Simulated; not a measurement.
**Ionising plutonium step by step, Pu⁴⁸⁺ to Pu⁷¹⁺**

The task here is to estimate one member of a computed series from the others.

The numbers are computed with a radial shooting solver on a logarithmic mesh, Libxc functionals (Dirac Kohn-Sham, BLYP, spin-unpolarised, spherical densities, finite nucleus; open shells fill j = l - 1/2 first), except any that are marked as measured or tabulated.

## The system

| Quantity | Value |
| --- | --- |
| element | plutonium (Z = 94) |
| charges | 48 to 71 |
| first configuration | [Kr] 4d10 |
| last configuration | [Ar] 3d5 |

The first run:

Settings of this run:

```text
Z 94
configuration [Kr] 4d10
relativity Dirac
functional b88,lyp
spin unpolarised
j_filling energy
nucleus finite rms 5.8948 fm
c 137.035999084
```

Among the steps run: Pu⁴⁸⁺, [Kr] 4d10.

One of the session's tables, all rows but one given; the rest of the session is left out.

It belongs to the step «Pu⁴⁸⁺, [Kr] 4d10». Radial moments (bohr):

| level | <r> | outermost maximum (interpolated) | 90 % within | nodes |
| --- | --- | --- | --- | --- |
| 3p3/2 | ? | ? | ? | ? |
| 3d3/2 | 0.1300 | 0.108 | 0.202 | 0 |
| 3d5/2 | 0.1353 | 0.112 | 0.208 | 0 |
| 4s1/2 | 0.2912 | 0.285 | 0.414 | 3 |
| 4p1/2 | 0.2867 | 0.280 | 0.412 | 2 |
| 4p3/2 | 0.3154 | 0.310 | 0.451 | 2 |
| 4d3/2 | 0.3037 | 0.293 | 0.444 | 1 |
| 4d5/2 | 0.3115 | 0.301 | 0.454 | 1 |

**Question.** Estimate the row for 3p3/2.

**Answer.** <r>: 0.1510; outermost maximum (interpolated): 0.140; 90 % within: 0.226; nodes: 1. In the column «<r>» it lies between 3d5/2 (0.1353) and 4p1/2 (0.2867).

Limits of these values: Spin polarisation and multiplet splitting are left out, so open shells lie too high by an amount that depends on their filling.

Cost: 24 timed runs behind this took 0.07 to 0.11 s of wall time each (median 0.09 s), on one thread (processor not recorded).
